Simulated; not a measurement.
Molecular dynamics of CaB2H8

Input:

```yaml
accuracy: low
crystal:
  lattice:
    - [0.0, 4.438801, 6.654959]
    - [3.788737, 0.0, 6.654959]
    - [3.788737, 4.438801, 0.0]
  atoms:
    - { symbol: Ca, position: [0.73470475, 0.7381663, 0.7288695] }
    - { symbol: Ca, position: [0.558201, 0.50400384, 0.48653238] }
    - { symbol: B, position: [0.9547817, 0.96010881, 0.60571109] }
    - { symbol: B, position: [0.56474771, 0.45401301, 0.97055577] }
    - { symbol: B, position: [0.20335902, 0.29832357, 0.72422007] }
    - { symbol: B, position: [0.66737012, 0.79274019, 0.28870416] }
    - { symbol: H, position: [0.00829653, 0.77726995, 0.53865365] }
    - { symbol: H, position: [0.77709804, 0.05624534, 0.7841706] }
    - { symbol: H, position: [0.44230996, 0.66470405, 0.06377376] }
    - { symbol: H, position: [0.77437503, 0.39143825, 0.79290455] }
    - { symbol: H, position: [0.05082005, 0.45072785, 0.90089498] }
    - { symbol: H, position: [0.34923092, 0.33156899, 0.65939939] }
    - { symbol: H, position: [0.82919914, 0.55944283, 0.30634406] }
    - { symbol: H, position: [0.50756737, 0.81485299, 0.48939445] }
    - { symbol: H, position: [0.09964481, 0.38672853, 0.55832894] }
    - { symbol: H, position: [0.30780372, 0.07983996, 0.81965712] }
    - { symbol: H, position: [0.55883093, 0.91461055, 0.1159528] }
    - { symbol: H, position: [0.6869528, 0.93784779, 0.31484509] }
    - { symbol: H, position: [0.13146487, 0.918062, 0.65065266] }
    - { symbol: H, position: [0.92969468, 0.09408306, 0.38131704] }
    - { symbol: H, position: [0.61968834, 0.2946994, 0.15251522] }
    - { symbol: H, position: [0.39798372, 0.58358171, 0.89031055] }
basis:
  ecutwfc: 420.0
kpoints:
  mp_grid: { grid: [2, 2, 2] }
hamiltonian:
  xc: pbe
  dispersion: d3bj
scf:
  occupations: { method: fermi_dirac, width: 0.05 }
  lower_state_search: "off"
md:
  timestep: 0.5
  n_steps: 280
  ensemble: nve
  temperature: 1440.0
  initial_velocities: maxwell_boltzmann
  seed: 135677
```

Run as:

```bash
$ dft run input.yaml --threads 1 --pin off --max-ram 3072MiB --backend cpu --events-out ev --progress --plain --runs-dir out
```

It goes on from the last frame of an earlier run, with new velocities.

Output, in part (step lines):

```
md step     0: t =     0.00 fs  T =  1440.0 K  F+E_penalty+E_count = -4518.26415347 eV  E_kin = 3.908822 eV  conserved = -4514.35533110 eV  (7 SCF iters)
[... lines left out ...]
```

The steps, from the saved trajectory:

| time (fs) | T (K) | potential energy less start (eV) | conserved less start (meV/atom) |
| --- | --- | --- | --- |
| 0.0 | 1440 | 0.000 | 0.00 |
| 4.5 | 1341 | 0.270 | 0.04 |
| 9.0 | 1332 | 0.293 | 0.07 |
| 13.5 | 1193 | 0.672 | 0.03 |
| 18.0 | 1018 | 1.148 | 0.10 |
| 22.5 | 1141 | 0.811 | -0.01 |
| 27.0 | 1131 | 0.839 | 0.05 |
| 31.5 | 1171 | 0.733 | 0.08 |
| 36.0 | 1115 | 0.884 | 0.08 |
| 40.5 | 1277 | 0.441 | -0.07 |
| 45.0 | 1134 | 0.832 | 0.06 |
| 49.5 | 1066 | 1.013 | -0.07 |
| 54.0 | 1021 | 1.136 | -0.07 |
| 58.5 | 1011 | 1.167 | 0.06 |
| 63.0 | 1142 | 0.807 | -0.07 |
| 67.5 | 1158 | 0.764 | -0.07 |
| 72.0 | 1043 | 1.080 | 0.11 |
| 76.5 | 1360 | 0.215 | -0.08 |
| 81.0 | 1285 | 0.421 | 0.03 |
| 85.5 | 1243 | 0.538 | 0.11 |
| 90.0 | 1429 | 0.028 | -0.04 |
| 94.5 | 1222 | 0.593 | 0.09 |
| 99.0 | 1202 | 0.648 | 0.04 |
| 103.5 | 1337 | 0.278 | -0.12 |
| 108.0 | 1148 | 0.795 | 0.06 |
| 112.5 | 1014 | 1.157 | 0.03 |
| 117.0 | 1128 | 0.844 | -0.17 |
| 121.5 | 983 | 1.241 | 0.04 |
| 126.0 | 911 | 1.435 | 0.00 |
| 130.5 | 1112 | 0.887 | -0.21 |
| 135.0 | 903 | 1.461 | 0.15 |
| 139.5 | 1132 | 0.835 | -0.02 |

The run went to its last step. The conserved energy stayed within 0.28 meV per atom of its start (net change -0.0027 meV per atom), so the integration is sound. A run of 0.14 ps of so small a system gives no equilibrium averages. Limits of this set-up: coarse k mesh, low accuracy level.

Mean squared displacements from the first frame to the last, about the centre of mass: Ca 0.47 Å², B 0.51 Å², H 3.59 Å².

Last frame:

```xyz
22
Lattice="0.0000 4.4388 6.6550 3.7887 0.0000 6.6550 3.7887 4.4388 0.0000" Properties=species:S:1:pos:R:3
Ca 6.041 6.753 10.113
Ca 3.710 4.322 6.401
B 5.615 6.294 13.214
B 5.378 6.526 6.604
B 3.564 4.589 3.826
B 3.589 4.794 10.001
H 5.450 3.058 6.760
H 2.864 6.231 5.832
H 1.034 3.130 6.717
H 5.246 5.812 5.422
H 3.569 4.577 2.585
H 4.148 3.643 4.307
H 4.727 4.596 10.342
H 3.360 6.018 9.890
H 2.424 4.829 4.445
H 4.045 5.763 3.832
H 2.558 4.400 10.600
H 3.589 4.370 8.760
H 6.197 1.583 7.728
H 0.786 5.654 6.114
H 2.913 2.405 6.617
H 5.163 5.711 7.484
```

Time of the run: 11 min on 1 thread of Arm Neoverse V2, on a shared host, peak memory 0.58 GiB.
